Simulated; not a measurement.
# Si: C on a Si site, part 2 of 4

Aim: put C on a Si site into a supercell of Si (C2/m host), relax it, and see where its spin, its levels and any extra charge sit.

DFT PBE, scalar-relativistic, plane waves, PAW.

## 3. Relaxing the defect cell

Atoms within 3.2 Å of the site are nudged at random by about 0.03 Å, and the nearest get small starting moments, so that symmetry and spin can break.

The input, input.yaml:

```yaml
crystal:
  lattice:
    - [-1.0e-06, -7.691861, 0.0]
    - [6.1674, 1.922965, 6.288814]
    - [-7.661131, 1.922965, 6.288814]
  atoms:
    - { symbol: C, position: [0.2204385857, 0.4968596778, 0.3817095081], spin: 0.5 }
    - { symbol: Si, position: [0.468491, 0.992512, 0.881452] }
    - { symbol: Si, position: [0.718491, 0.492512, 0.381452] }
    - { symbol: Si, position: [0.968491, 0.992512, 0.881452] }
    - { symbol: Si, position: [0.031509, 0.007488, 0.118548] }
    - { symbol: Si, position: [0.2840787868, 0.5070728731, 0.6172634347], spin: 0.5 }
    - { symbol: Si, position: [0.531509, 0.007488, 0.118548] }
    - { symbol: Si, position: [0.781509, 0.507488, 0.618548] }
    - { symbol: Si, position: [0.163349, 0.885698, 0.767698] }
    - { symbol: Si, position: [0.663349, 0.885698, 0.767698] }
    - { symbol: Si, position: [0.4144363485, 0.3847835805, 0.2614185437], spin: 0.5 }
    - { symbol: Si, position: [0.9070365071, 0.3845592746, 0.2663800756], spin: 0.5 }
    - { symbol: Si, position: [0.086651, 0.614302, 0.732302] }
    - { symbol: Si, position: [0.586651, 0.614302, 0.732302] }
    - { symbol: Si, position: [0.336651, 0.114302, 0.232302] }
    - { symbol: Si, position: [0.836651, 0.114302, 0.232302] }
    - { symbol: Si, position: [0.014327, 0.241397, 0.815911] }
    - { symbol: Si, position: [0.514327, 0.241397, 0.815911] }
    - { symbol: Si, position: [0.2584590318, 0.735159265, 0.3186305412], spin: 0.5 }
    - { symbol: Si, position: [0.764327, 0.741397, 0.315911] }
    - { symbol: Si, position: [0.235673, 0.258603, 0.684089] }
    - { symbol: Si, position: [0.735673, 0.258603, 0.684089] }
    - { symbol: Si, position: [0.485673, 0.758603, 0.184089] }
    - { symbol: Si, position: [0.985673, 0.758603, 0.184089] }
    - { symbol: Si, position: [0.146394, 0.019898, 0.565679] }
    - { symbol: Si, position: [0.646394, 0.019898, 0.565679] }
    - { symbol: Si, position: [0.396394, 0.519898, 0.065679] }
    - { symbol: Si, position: [0.896394, 0.519898, 0.065679] }
    - { symbol: Si, position: [0.103606, 0.480102, 0.934321] }
    - { symbol: Si, position: [0.603606, 0.480102, 0.934321] }
    - { symbol: Si, position: [0.353606, 0.980102, 0.434321] }
    - { symbol: Si, position: [0.853606, 0.980102, 0.434321] }
magnetization:
  spin_polarized: true
basis:
  ecutwfc: 420
  fft_grid_basis: typed
kpoints:
  mp_grid: { grid: [2, 2, 1] }
hamiltonian:
  xc: pbe
  pseudopotentials: { kind: paw }
scf:
  occupations: { method: gaussian, width: 0.05 }
output:
  forces: true
  stress: false
  eigenvalues: false
  bader: false
  write_density: false
  volumetric_format: npy
  populations: true
relax:
  adjacent_minimum: "off"
  max_steps: 30
  f_tol: 0.05
```

Launch:

```sh
dft run input.yaml --threads 4 --pin off --max-ram 10240MiB --backend cpu --events-out ev --progress --plain --runs-dir out
```

The log of the run:

```text
settings of this run that can trade accuracy for cost: output.eigenvalues: false. Do not mix this run's numbers with those of runs without the same settings; the input reference describes each key
Warning: RAYON_NUM_THREADS=4 ignored (pool sized by the plan → 4); use --threads N
Engine: dft, x86_64-unknown-linux-gnu
Pseudopotentials: kind: paw
Pseudopotential: C, paw, valence charge 4, recommended cutoff 420 eV (normal), C.paw
Pseudopotential: Si, paw, valence charge 4, recommended cutoff 420 eV (normal), Si.paw
Functional definition: PBE
  parameter kappa = 0.804
  parameter beta = 0.06672455060314922
  exchange = pbe_x(kappa = kappa, mu = beta*pi^2/3)
  correlation = pbe_c(beta = beta)
Crystal: 32 atoms, lattice volume = 668.923 Å³
Basis set: ecut = 420 eV, 13067 PW (Γ), exchange–correlation on 108×128×144 points (8 copies of the dense FFT grid, shifted against one another)
Bands: 98, of which v1, the nominal top of the filled ones, is band 64 counted from 1 (63 counted from 0)
Symmetry: 1 space group operations
Space group: P1 (ITA 1), of the structure as read, at distance tolerance 8.7e-5 Å
Magnetic group: BNS 1.1 (UNI 1), of the structure as read, at distance tolerance 8.7e-5 Å
k-points: 4
Non-local potential: C, projectors of the file, l = 0: 2, l = 1: 2, l = 2: 1
Non-local potential: Si, projectors of the file, l = 0: 2, l = 1: 2, l = 2: 2
PAW form: soft (Blöchl's): semilocal exchange-correlation on the pseudo side does not see the compensation charge
PAW one-centre angular grid: C, 110 points (default); XC on 64 Gauss nodes
PAW one-centre angular grid: Si, 110 points (default); XC on 64 Gauss nodes
Initial density: superposition of atomic densities (chi_scale 0.1, normalization cell, long waves kept (reshape's long-wave potential 0.19 eV rms))
Starting moments: Σ|m| = 2.5 μB on 5 of 32 sites
Initial wavefunctions: pseudopotential atomic-orbital guess
Functional: x = pbe(κ = 0.804, μ = 0.2195149727645171), c = pbe(β = 0.06672455060314922)
SCF iter   1: F=—  HF=-19958.122567 eV  |F-HF|=—  |Δ(HF+E_count)|=         —  Δρ=2.34e-2 (↑2.34e-2 ↓2.30e-2)  dr2=1.66e1  dr2_m=1.43e-1  M=0.056 μB ∫|m|=0.543 μB  β_m=0.30  ethr=3.10e-3  ⟨swp⟩=6.9  Hψ=3953  notcnv=0  defer=39
preconditioner: auto → Resta (q_TF=auto, 2.071 Å⁻¹)  ε∞=5.1  [insulator: Δε(μ)=0.086 eV  Ē_g=7.979 eV  σ=0.050 eV  W_gap=0.78  n_scr=106 (ndim 8)  ℏωp=16.2 eV  f_vac=0.000  D(μ)=2.70/eV (n_scr^D=4)  ε∞_Penn≈5.1]
spin=Collinear: Resta preconditioning applied to the charge; magnetization (m = ρ↑ − ρ↓) channel mixes plain (no charge-response kernel on spin).
SCF iter   2: F=—  HF=-19956.371071 eV  |F-HF|=—  |Δ(HF+E_count)|=    1.75e0  Δρ=1.73e-2 (↑1.72e-2 ↓1.73e-2)  dr2=8.77e0  dr2_m=8.08e-2  M=0.001 μB ∫|m|=0.427 μB  β_m=0.30  ethr=3.10e-3  ⟨swp⟩=1.0  Hψ=904  notcnv=0  defer=73
SCF iter   3: F=—  HF=-19954.480309 eV  |F-HF|=—  |Δ(HF+E_count)|=    1.89e0  Δρ=4.49e-3 (↑2.83e-3 ↓4.49e-3)  dr2=6.07e-1  dr2_m=3.74e-2  M=0.153 μB ∫|m|=0.359 μB  β_m=0.30  ethr=3.10e-3  ⟨swp⟩=3.1  Hψ=1055  notcnv=0  defer=73
SCF iter   4: F=—  HF=-19954.458378 eV  |F-HF|=—  |Δ(HF+E_count)|=   2.19e-2  Δρ=2.67e-3 (↑2.46e-3 ↓2.67e-3)  dr2=1.46e-1  dr2_m=1.98e-2  M=0.244 μB ∫|m|=0.363 μB  β_m=0.30  ethr=4.74e-4  ⟨swp⟩=2.6  Hψ=953  notcnv=0  defer=229
SCF iter   5: F=—  HF=-19954.488240 eV  |F-HF|=—  |Δ(HF+E_count)|=   2.99e-2  Δρ=1.84e-3 (↑1.65e-3 ↓1.84e-3)  dr2=3.38e-2  dr2_m=1.15e-2  M=0.217 μB ∫|m|=0.312 μB  β_m=0.30  ethr=1.14e-4  ⟨swp⟩=2.8  Hψ=1078  notcnv=0  defer=229
SCF iter   6: F=—  HF=-19954.517556 eV  |F-HF|=—  |Δ(HF+E_count)|=   2.93e-2  Δρ=1.26e-3 (↑1.26e-3 ↓1.11e-3)  dr2=1.70e-2  dr2_m=7.10e-3  M=0.168 μB ∫|m|=0.252 μB  β_m=0.30  ethr=2.64e-5  ⟨swp⟩=2.0  Hψ=1020  notcnv=0  defer=229
SCF iter   7: F=—  HF=-19954.532795 eV  |F-HF|=—  |Δ(HF+E_count)|=   1.52e-2  Δρ=8.84e-4 (↑7.93e-4 ↓8.84e-4)  dr2=2.16e-3  dr2_m=4.07e-3  M=0.161 μB ∫|m|=0.228 μB  β_m=0.30  ethr=1.33e-5  ⟨swp⟩=2.0  Hψ=920  notcnv=0  defer=229
Mixer restart at iter 7: flushing history
spin-set hold released at iteration 7 (site moments contracting): the magnetisation degrees of freedom join the quasi-Newton model from the next iteration; the mixer history was flushed
SCF iter   8: F=—  HF=-19954.535916 eV  |F-HF|=—  |Δ(HF+E_count)|=   3.12e-3  Δρ=6.67e-4 (↑6.42e-4 ↓6.67e-4)  dr2=7.90e-4  dr2_m=2.49e-3  M=0.139 μB ∫|m|=0.196 μB  β_m=0.65  ethr=1.69e-6  ⟨swp⟩=2.1  Hψ=877  notcnv=0  defer=229
SCF iter   9: F=—  HF=-19954.541181 eV  |F-HF|=—  |Δ(HF+E_count)|=   5.26e-3  Δρ=2.20e-4 (↑1.08e-4 ↓2.20e-4)  dr2=4.21e-4  dr2_m=1.41e-4  M=0.068 μB ∫|m|=0.093 μB  β_m=0.67  ethr=6.17e-7  ⟨swp⟩=2.8  Hψ=1149  notcnv=0  defer=229
SCF iter  10: F=—  HF=-19954.541535 eV  |F-HF|=—  |Δ(HF+E_count)|=   3.54e-4  Δρ=1.04e-4 (↑1.04e-4 ↓4.95e-5)  dr2=1.21e-4  dr2_m=2.64e-5  M=0.043 μB ∫|m|=0.058 μB  β_m=0.66  ethr=3.29e-7  ⟨swp⟩=2.0  Hψ=1127  notcnv=0  defer=229
SCF iter  11: F=—  HF=-19954.541608 eV  |F-HF|=—  |Δ(HF+E_count)|=   7.30e-5  Δρ=4.25e-5 (↑4.08e-5 ↓4.25e-5)  dr2=5.91e-6  dr2_m=9.97e-6  M=0.031 μB ∫|m|=0.041 μB  β_m=0.83  ethr=4.88e-8  ⟨swp⟩=2.5  Hψ=2321  notcnv=0
SCF iter  12: F=—  HF=-19954.541665 eV  |F-HF|=—  |Δ(HF+E_count)|=   5.63e-5  Δρ=1.42e-5 (↑1.42e-5 ↓1.36e-5)  dr2=4.36e-7  dr2_m=1.15e-6  M=0.013 μB ∫|m|=0.017 μB  β_m=0.91  ethr=4.61e-9  ⟨swp⟩=4.0  Hψ=2164  notcnv=0
SCF iter  13: F=—  HF=-19954.541672 eV  |F-HF|=—  |Δ(HF+E_count)|=   6.97e-6  Δρ=5.94e-6 (↑5.94e-6 ↓5.66e-6)  dr2=1.91e-7  dr2_m=2.00e-7  M=0.005 μB ∫|m|=0.007 μB  β_m=0.96  ethr=3.40e-10  ⟨swp⟩=3.0  Hψ=1842  notcnv=0
SCF iter  14: F=-19954.541673 eV  HF=-19954.541673 eV  |F-HF|=4.19e-8  |Δ(HF+E_count)|=   1.18e-6  Δρ=2.39e-6 (↑2.20e-6 ↓2.39e-6)  dr2=5.36e-8  dr2_m=2.99e-8  M=0.002 μB ∫|m|=0.003 μB  ethr=1.49e-10  ⟨swp⟩=2.8  Hψ=1376  notcnv=0
WARN: the starting moments were not kept: the SCF closed with an absolute magnetisation of 2.6e-3 μB, where they sum to 2.5 μB in size (5 sites). That is at most 0.1 of that sum. Measured as dr2_m measures the in/out step, that magnetisation stands 9.4e-8 eV from none, at or under the dr2_threshold of 6.3e-5 eV: it is no larger than a step whose dr2_m would equal this threshold. The system may hold no moment; this SCF shows only that its start led to no more than that. To try another start: raise the starting moments (crystal.atoms[].spin, magnetization.per_species, magnetization.initial_magnetization, or on a non-collinear deck that types none of these the spinor_matrix: blocks that start its atoms; where the total moment is fixed, keep their sum and leave initial_magnetization as it is; typed ones take the place of any that the run laid by itself, positive ones on a crystal's lanthanoids without a Hubbard term where scf.initial_density.shell_occupations: [] is typed) or, if the notice of its spin-set hold's release reads "site moments contracting" or "site moments show no strong build", lengthen the hold (scf.mixing.spin_hold: { on: { confirm: 4 } }). Each may lead to a state that holds a moment. A second SCF, from the converged charge density, with the starting moments and any scf.initial_density.shell_occupations laid on it anew, would have followed, and was not run: the deck does not ask for one (magnetization.retry_lost_moments is false, the default). To let it run, set magnetization.retry_lost_moments: true and run the deck again, where that key's refused combinations let it; where memory then withholds it, that run's warning says so.
SCF 1 converged in 14 iterations: F = -19954.541673 eV  dr2 = 5.36e-8
relax step   1: F+E_penalty+E_count = -19954.54167286 eV  Δ(F+E_penalty+E_count) = +0.000e0 eV  max|allowed force component| = 1.938e0 eV/Å  Δτ_max = 0.0000 Å  (14 SCF iters, dr2 threshold 6.25e-5 eV, accepted)
[... 15 lines left out ...]
relax step   2: F+E_penalty+E_count = -19955.88087670 eV  Δ(F+E_penalty+E_count) = -1.339e0 eV  max|allowed force component| = 1.077e0 eV/Å  Δτ_max = 0.1950 Å  (7 SCF iters, dr2 threshold 1.00e-4 eV, accepted)
[... 13 lines left out ...]
relax step   3: F+E_penalty+E_count = -19956.36720901 eV  Δ(F+E_penalty+E_count) = -4.863e-1 eV  max|allowed force component| = 2.696e-1 eV/Å  Δτ_max = 0.1993 Å  (7 SCF iters, dr2 threshold 7.25e-5 eV, accepted)
[... 10 lines left out ...]
relax step   4: F+E_penalty+E_count = -19956.39182666 eV  Δ(F+E_penalty+E_count) = -2.462e-2 eV  max|allowed force component| = 5.249e-2 eV/Å  Δτ_max = 0.0467 Å  (6 SCF iters, dr2 threshold 4.55e-6 eV, accepted)
[... 12 lines left out ...]
relax step   5: F+E_penalty+E_count = -19956.39455690 eV  Δ(F+E_penalty+E_count) = -2.730e-3 eV  max|allowed force component| = 1.388e-2 eV/Å  Δτ_max = 0.0105 Å  (7 SCF iters, accepted)
SCF converged after 7 iterations
Magnetization: -0.0000 μB (64.0000 up, 64.0000 down)
Absolute magnetization: 0.0000 μB (∫|ρ↑−ρ↓|, with the PAW one-centre terms)
Spin contamination: 0.0000 ħ² per cell (⟨S²⟩ above its minimum at these occupations)
Per-site moments (μB) at R_I (Å): [(-6.363570816913646e-7, 0.8213852237685083), (-6.774093348578894e-8, 0.9732328652023675), (-4.082704880871492e-7, 0.9638383497383683), (-1.762665738888861e-8, 0.9769856423620575), (-1.8642814660405573e-8, 0.9731370930394733), (-6.510643489523872e-8, 0.8213852237685083), (-3.492093327348279e-7, 0.9855634755242564), (4.48645447298518e-8, 0.9638383497383683), (1.3903383405604912e-8, 0.9851017222603076), (1.5363869773945706e-8, 0.9882241771063494), (-3.861982475317569e-8, 0.8571677543077291), (-1.9016400396817715e-7, 0.8593536973418424), (1.0308853536105461e-7, 0.9778414949923422), (-3.5254828928959686e-8, 0.9835570845538102), (-8.164271359140293e-8, 0.9802431522454182), (-6.781248034707728e-8, 0.989022483178551), (-1.9742975849257365e-7, 0.96479739839124), (-1.5454984421572572e-7, 0.959376900544609), (-4.0409611158345795e-7, 0.8260723988138247), (-2.412861214033893e-7, 0.9613930359135335), (-1.5996799725301857e-7, 0.9615037460054137), (-3.049375715681355e-7, 0.9627885110386255), (-2.3363899832191457e-7, 0.9613930359135335), (-1.8793847140567525e-7, 0.961997107617758), (-1.4020674955529224e-7, 0.9615037460054137), (-1.0189604057143607e-7, 0.9627885110386255), (-2.2759804065580464e-8, 0.9685687071057425), (-6.076519652097718e-8, 0.961997107617758), (-5.7157107903440065e-8, 0.96479739839124), (-1.1140915192181602e-7, 0.959376900544609), (1.8054690858364354e-7, 0.9634461736882352), (-6.077545632835064e-8, 0.9622909790563724)]
Free energy (F): -19956.394557 eV
Harris-Foulkes:  -19956.394557 eV  (|F-HF|=2.95e-9)
Internal energy: -19956.386636 eV  (E = F + TS)
E sigma→0 (E₀):  -19956.390597 eV
Entropy (-TS):   -0.007920 eV (-0.248 meV/atom)
Fermi energy:    5.849463 eV
--- Per-component energies (eV) ---
  E_band       = 76.657090
  E_kinetic    = 1320.312081
  E_local      = -1269.302913  (includes V_loc(G=0)·N_el)
  E_nonlocal   = 822.553675
  E_hartree    = 390.147638
  E_xc         = -1749.452591
  E_vxc        = -1496.300163  (∫ρ·V_xc dr)
  E_paw        = -15992.747402  (= ΣΔE_a)
  E_vpaw       = -80.901359  (= ΣTr[D̂ρ^β])
  E_aug_tail   = 0.000196  (compensation charges beyond the density's cutoff)
  E_ewald      = -3477.897321
  E_smearing   = -0.007920  (= −TS)
  E_closure    = -0.000000  (closes the sum)
  Σ components = -19956.394557   (vs F -19956.394557, Δ=0.00e0)
--- Forces (eV/Å), atoms counted from 1 ---
  atom   1  C     -0.00087231    -0.01333590    -0.00040437
  atom   2  Si     0.00468450    -0.00032265     0.00998998
  atom   3  Si    -0.00085008    -0.00542552    -0.00154608
  atom   4  Si     0.00379855     0.00363550     0.00595907
  atom   5  Si     0.00388791     0.00106551    -0.00268557
  atom   6  Si     0.01352864    -0.00035143    -0.00696078
  atom   7  Si     0.00228722    -0.00346428    -0.00416613
  atom   8  Si     0.00355614    -0.00403559     0.00486078
  atom   9  Si    -0.00640206    -0.00036768    -0.00100815
  atom  10  Si     0.00019365    -0.00195206    -0.00802012
  atom  11  Si     0.00097038     0.00638217     0.01388173
  atom  12  Si     0.00125230     0.00931812     0.01083817
  atom  13  Si    -0.01152400     0.00287119    -0.00037302
  atom  14  Si    -0.01000348     0.00033083     0.00086377
  atom  15  Si    -0.00355496     0.00881307     0.00091842
  atom  16  Si    -0.00551696    -0.00630082     0.00422338
  atom  17  Si     0.00692754    -0.00125823     0.00897613
  atom  18  Si     0.00649620     0.00466481     0.00102010
  atom  19  Si    -0.00681812     0.00513179    -0.00028259
  atom  20  Si    -0.00058680     0.00273237     0.00531535
  atom  21  Si     0.00425873    -0.00111586    -0.00277168
  atom  22  Si    -0.00209181    -0.00194505    -0.00161466
  atom  23  Si     0.00144466    -0.00019647    -0.00481887
  atom  24  Si    -0.00126142    -0.00025918    -0.00269311
  atom  25  Si     0.00266265    -0.00100343    -0.00843291
  atom  26  Si     0.01064838    -0.00100596    -0.00291038
  atom  27  Si    -0.00049867     0.00418494     0.00113424
  atom  28  Si    -0.00161902    -0.00560729    -0.00071806
  atom  29  Si    -0.00392523     0.00328534    -0.00665174
  atom  30  Si     0.00173317    -0.00507932    -0.00385476
  atom  31  Si    -0.00283960    -0.00321117    -0.00370628
  atom  32  Si    -0.00997203     0.00382378    -0.00435497
  max |Σ_I F_I| component: 6.89e-6 eV/Å
--- Relaxed structure (5 steps of the walk, 5 accepted, 0 SCFs on fresh bases) ---
  F+E_penalty+E_count = -19956.39455690 eV   max|allowed force component| = 1.388e-2 eV/Å
  atoms:
    - { symbol: C, position: [0.21898422282000005, 0.4993142042195632, 0.3764992657629012] }
    - { symbol: Si, position: [0.4678579907912568, 0.9952456394608339, 0.8861885771008138] }
    - { symbol: Si, position: [0.7172792498257817, 0.49332741630842397, 0.38219667688766445] }
    - { symbol: Si, position: [0.9686913034412434, 0.9906029758526349, 0.8827100981502466] }
    - { symbol: Si, position: [0.0352405361154847, 0.005862935638328404, 0.1224687633252711] }
    - { symbol: Si, position: [0.27104565277216175, 0.5034336176436177, 0.5776855247601683] }
    - { symbol: Si, position: [0.5353932627692646, 0.01943735458993817, 0.1281829367182965] }
    - { symbol: Si, position: [0.7816153010111937, 0.5107121761595426, 0.6187945014853948] }
    - { symbol: Si, position: [0.16430792116028226, 0.8817076936893413, 0.7700783457813177] }
    - { symbol: Si, position: [0.6606448405794326, 0.8846309965219039, 0.7695684868471311] }
    - { symbol: Si, position: [0.39132685231601694, 0.4004774821907613, 0.284339501475516] }
    - { symbol: Si, position: [0.9513151719905666, 0.4022407534028814, 0.2805845737922534] }
    - { symbol: Si, position: [0.09192375925773247, 0.6115280374895382, 0.7188811613040296] }
    - { symbol: Si, position: [0.5733095906122183, 0.6118849921017155, 0.7229207627717831] }
    - { symbol: Si, position: [0.33365289367232986, 0.12000216077258673, 0.24435170346212493] }
    - { symbol: Si, position: [0.8497817519150296, 0.12350728484144788, 0.2400335082644664] }
    - { symbol: Si, position: [0.015900169588448004, 0.23928086092714973, 0.808388763946924] }
    - { symbol: Si, position: [0.5082489183156713, 0.24202930939249134, 0.8110072416063479] }
    - { symbol: Si, position: [0.25835826608202456, 0.7127686533482837, 0.3216850333214988] }
    - { symbol: Si, position: [0.7630331882774031, 0.7411780224728087, 0.3149310056191311] }
    - { symbol: Si, position: [0.2343998129903812, 0.2618276708856016, 0.6698681571337297] }
    - { symbol: Si, position: [0.7341884097200713, 0.25933589181262556, 0.6831389568675859] }
    - { symbol: Si, position: [0.48301605124732505, 0.7613589300424688, 0.18907065208768273] }
    - { symbol: Si, position: [0.9896162031402397, 0.7546536153170569, 0.18763170414376032] }
    - { symbol: Si, position: [0.14694555900966544, 0.012535897859039802, 0.5690511722910074] }
    - { symbol: Si, position: [0.6441984191778631, 0.016807595589212687, 0.5673804809009966] }
    - { symbol: Si, position: [0.3930852854100598, 0.5183113152226093, 0.07087106121551401] }
    - { symbol: Si, position: [0.8995927601057142, 0.5171070409145947, 0.06345086812984196] }
    - { symbol: Si, position: [0.10709556887417104, 0.48157599335905305, 0.9257655137867435] }
    - { symbol: Si, position: [0.5987682522588025, 0.47924873569308285, 0.93430903254348] }
    - { symbol: Si, position: [0.3489066626379822, 0.9631534933774809, 0.43594652105834353] }
    - { symbol: Si, position: [0.855700432014183, 0.9805529239033818, 0.4361145507580364] }
--- Löwdin populations: 32 sites ---
  site symbol       q [e]    m [muB]
     0      C      4.7501    -0.0000
     1     Si      3.9678    -0.0000
     2     Si      3.9963    -0.0000
     3     Si      3.9594     0.0000
     4     Si      3.9643    -0.0000
     5     Si      3.6981    -0.0000
     6     Si      3.9515    -0.0000
     7     Si      3.9615     0.0000
     8     Si      3.9497    -0.0000
     9     Si      3.9482     0.0000
    10     Si      3.7175    -0.0000
    11     Si      3.7085    -0.0000
    12     Si      3.9686     0.0000
    13     Si      3.9577    -0.0000
    14     Si      3.9628    -0.0000
    15     Si      3.9654    -0.0000
    16     Si      3.9640    -0.0000
    17     Si      3.9629    -0.0000
    18     Si      3.7363    -0.0000
    19     Si      3.9863    -0.0000
    20     Si      4.0022    -0.0000
    21     Si      3.9817    -0.0000
    22     Si      3.9864    -0.0000
    23     Si      3.9821    -0.0000
    24     Si      3.9528    -0.0000
    25     Si      3.9540    -0.0000
    26     Si      3.9696    -0.0000
    27     Si      3.9772    -0.0000
    28     Si      3.9557    -0.0000
    29     Si      3.9580    -0.0000
    30     Si      3.9571     0.0000
    31     Si      3.9540    -0.0000
  spilling = 0.010096 (of n_electrons = 128.000000)
settings of this run that can trade accuracy for cost: output.eigenvalues: false. Do not mix this run's numbers with those of runs without the same settings; the input reference describes each key
```

Wall time 27 s (4 threads of Intel Xeon Platinum 8488C (Sapphire Rapids), shared host); peak memory 2 GiB.

| step | energy from step 1 (eV) | largest force component (eV/Å) |
| --- | --- | --- |
| 1 | 0.000 | 1.938 |
| 2 | -1.339 | 1.077 |
| 3 | -1.826 | 0.270 |
| 4 | -1.850 | 0.052 |
| 5 | -1.853 | 0.014 |

(Part 2 of 4 ends here.)
